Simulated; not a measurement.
# CH7GaSSi: inputs that go wrong

Aim: try 3 inputs for CH7GaSSi as typed, read how each ends, and find what has to change.

Program: an electronic-structure code, Gaussian basis. Level of theory: the settings change from run to run. These are calculated values, not measurements.

### 1 The molecule

The geometry comes from an earlier relaxation with PBE0-D4 in a triple-zeta def2 set; it is a stationary point, not always the lowest conformer.

11 atoms, charge 0, spin multiplicity 1.

Atoms are counted from 1 here; the program's logs count them from 0.

Bond lengths: Si1–C2 1.862 Å, Si1–H5 1.487 Å, Si1–H6 1.490 Å, Si1–H7 1.487 Å, C2–S3 1.841 Å, C2–Ga4 1.988 Å, C2–H8 1.089 Å, S3–H9 1.345 Å, Ga4–H10 1.561 Å, Ga4–H11 1.565 Å. Angles: C2–Si1–H5 108.2°, C2–Si1–H6 112.6°, C2–Si1–H7 109.3°, H5–Si1–H6 108.9°, H5–Si1–H7 109.5°, H6–Si1–H7 108.4°, Si1–C2–S3 110.9°, Si1–C2–Ga4 117.3°, Si1–C2–H8 111.9°, S3–C2–Ga4 84.6°, S3–C2–H8 109.9°, Ga4–C2–H8 118.6°, C2–S3–H9 98.2°, C2–Ga4–H10 117.3°, C2–Ga4–H11 116.3°, H10–Ga4–H11 126.2°.

### 2 Try 1

The input, in.yaml:

```yaml
crystal:
  periodic: [false, false, false]
  atoms:
    - {symbol: Si, position_ang: [-0.788815, 1.398582, -0.353674]}
    - {symbol: C, position_ang: [-0.377576, -0.356894, 0.247724]}
    - {symbol: S, position_ang: [0.832523, -0.284114, 1.600034]}
    - {symbol: Ga, position_ang: [1.204965, -1.077266, -0.805203]}
    - {symbol: H, position_ang: [-1.771262, 1.289307, -1.237492]}
    - {symbol: H, position_ang: [0.241454, 2.131559, -0.360989]}
    - {symbol: H, position_ang: [0.241454, 2.131559, -0.410989]}
    - {symbol: H, position_ang: [-1.265636, -1.082229, 0.504618]}
    - {symbol: H, position_ang: [0.683058, -1.574692, 1.936532]}
    - {symbol: H, position_ang: [1.955069, -0.075254, -1.775860]}
    - {symbol: H, position_ang: [1.153150, -2.762801, -0.705877]}
basis:
  gaussian: {orbitals: def2-TZVP}
magnetization: {spin_polarized: true, initial_magnetization: 2}
hamiltonian: {xc: {name: wB97M-V}}
```

Command:

```bash
dft run in.yaml --threads 4 --pin off --events-out ev --progress --plain --max-ram 10444MiB
```

Log, shortened:

```text
Functional definition: wB97M-V
  name "wB97M-V"
  cite "Mardirossian & Head-Gordon, J. Chem. Phys. 144, 214110 (2016) doi:10.1063/1.4952647"
  cite "Becke, J. Chem. Phys. 107, 8554 (1997) doi:10.1063/1.475007"
  cite "Vydrov & Van Voorhis, J. Chem. Phys. 133, 244103 (2010) doi:10.1063/1.3521275"
  # Of w^i u^j: cxij and so on, Table III.
[...]
  gx(w, u) = 1 - cx + cx01*u + cx10*w
  gss(w, u) = css00 + css04*u^4 + css10*w + css20*w^2 + css43*w^4*u^3
  gos(w, u) = cos00 + cos10*w + (cos20 + cos21*u)*w^2 + (cos60 + cos61*u)*w^6
[...]
      + integral(e_c_pw_mod_opposite_spin*gos(b97_w_opposite, b97_u_opposite)) + vv10(b, c)
1404 factors; their error is unknown
360 factors; integrals over basis functions are off by at most 9.1e-6 eV
[...]
mean field -71985.17648025 eV, -2645.4064423442 hartree, gradient 2.4e-5 eV, S^2 2.002512; 4 other end points of the search recorded, 0 dependent functions left out
reference -71985.17653460 eV, -2645.4064443415 hartree; 38, 36 occupied and 157, 159 virtual orbitals, 1404 factors
Total energy: -71985.17653460 eV, -2645.4064443415 hartree
```

Run time: 17 s. Hardware: 4 threads of Intel Xeon 6975P-C, shared host; peak memory 1.2 GiB.

**Diagnosis.** It ended without an error, which proves nothing about the input. One atom was put on top of another. The shortest distance is 0.05 Å (H6–H7), against 1.09 Å in the relaxed molecule. It also asks for charge 0 and multiplicity 3, another species or state than the molecule above. Its coordinates are also moved off the relaxed structure (shortest distance 0.05 Å, against 1.09 Å), and have to be restored too. Its energy is no property of the relaxed molecule. To mend it, restore the atom's position, and set charge and spin to those of the species named.

### 3 Try 2

The input, in.yaml:

```yaml
crystal:
  periodic: [false, false, false]
  atoms:
    - {symbol: Si, position_ang: [-0.948215, 1.409929, -0.180070]}
    - {symbol: C, position_ang: [-0.395917, -0.310882, 0.268236]}
    - {symbol: S, position_ang: [0.897121, -0.264520, 1.577611]}
    - {symbol: Ga, position_ang: [1.028767, -1.132474, -0.848591]}
    - {symbol: H, position_ang: [-1.835286, 1.316518, -1.369591]}
    - {symbol: H, position_ang: [-1.690100, 2.079599, 0.924385]}
    - {symbol: H, position_ang: [0.242377, 2.236218, -0.513038]}
    - {symbol: H, position_ang: [-1.228938, -0.932793, 0.592334]}
    - {symbol: H, position_ang: [0.814109, -1.547305, 1.973586]}
    - {symbol: H, position_ang: [1.916289, -0.171173, -1.699309]}
    - {symbol: H, position_ang: [1.199793, -2.683117, -0.725573]}
basis:
  gaussian: {orbitals: def2-SVP, fitting: {mean_field: cc-pVTZ-jkfit}}
hamiltonian: {xc: {name: HF}, dispersion: rvv10}
scf: {lower_state_search: off}
```

Same command.

Log:

```text
Error: inconsistent input (hamiltonian.dispersion, hamiltonian.xc): `dispersion: rvv10` has no transferable b for PBE exchange — Sabatini et al. (2013) fitted b=6.3 to rPW86, and the PBE refits of Peng & Perdew (2017) are task-dependent (b=6.6 S22 / b=10.0 layered). Use `xc: {exchange: rpw86, correlation: pbe}` for the original rVV10 or `xc: r2scan` for the r²SCAN+rVV10 pairing
```

It took 0.05 s on 4 threads of Intel Xeon 6975P-C, shared host.

Diagnosis: The program refused the input. The dispersion term doesn't go with the functional. Fix: leave the dispersion key out, or pick one that has parameters for this functional.

### 4 Try 3

The input, in.yaml:

```yaml
crystal:
  periodic: [true, true, true]
  atoms:
    - {symbol: Si, position_ang: [-0.878029, 1.394097, -0.152123]}
    - {symbol: C, position_ang: [-0.422317, -0.393070, 0.330874]}
    - {symbol: S, position_ang: [0.965618, -0.240736, 1.687136]}
    - {symbol: Ga, position_ang: [1.117403, -1.167303, -0.862514]}
    - {symbol: H, position_ang: [-1.770526, 1.275249, -1.270585]}
    - {symbol: H, position_ang: [-1.628995, 2.188952, 0.970162]}
    - {symbol: H, position_ang: [0.267432, 2.235665, -0.512789]}
    - {symbol: H, position_ang: [-1.391394, -0.874335, 0.657055]}
    - {symbol: H, position_ang: [0.676503, -1.529753, 1.885526]}
    - {symbol: H, position_ang: [1.912255, -0.128988, -1.710728]}
    - {symbol: H, position_ang: [1.166162, -2.669089, -0.743426]}
basis:
  gaussian: {orbitals: 6-31G, final_grid: {core_spheres: 8, valence_spheres: 7, degree: 23}}
magnetization: {spin_polarized: true, initial_magnetization: 2}
hamiltonian: {xc: {name: B97M-V}}
scf: {lower_state_search: off}
output: {forces: true}
```

Same command.

Log:

```text
Error: YAML parse error: error: line 2 column 3: crystal: missing field `lattice` (a structure is typed as `lattice` and `atoms`, a molecule's as `atoms` in Å alone, or read from a run's directory, `checkpoint`)
 --> <input>:2:3
  |
1 | crystal:
2 |   periodic: [true, true, true]
  |   ^ crystal: missing field `lattice` (a structure is typed as `lattice` and `atoms`, a molecule's as `atoms` in Å alone, or read from a run's directory, `checkpoint`)
3 |   atoms:
4 |     - {symbol: Si, position_ang: [-0.878029, 1.394097, -0.152123]}
  |
```

Wall time 0.05 s (4 threads of Intel Xeon 6975P-C, shared host).

Diagnosis: The program refused the input. The molecule is marked periodic without a cell. It also asks for charge 0 and multiplicity 3, another species or state than the molecule above. Its coordinates are also moved off the relaxed structure (shortest distance 1.13 Å, against 1.09 Å), and have to be restored too. To mend it, set periodic to false, or give a lattice, and set charge and spin to those of the species named.

### 5 Summary

```tsv
try	level	ended	cause	time
1	wB97M-V/def2-TZVP	converged	one atom was put on top of another	17 s
2	HF/def2-SVP	refused	the dispersion term doesn't go with the functional	0.05 s
3	B97M-V/6-31G	refused	the molecule is marked periodic without a cell	0.05 s
```

In words: 1 converged, 2 refused. A refusal costs next to no computing time. The dangerous case is the input that converges on a wrong geometry, charge, spin, basis or grid: often only a look at the input shows it.
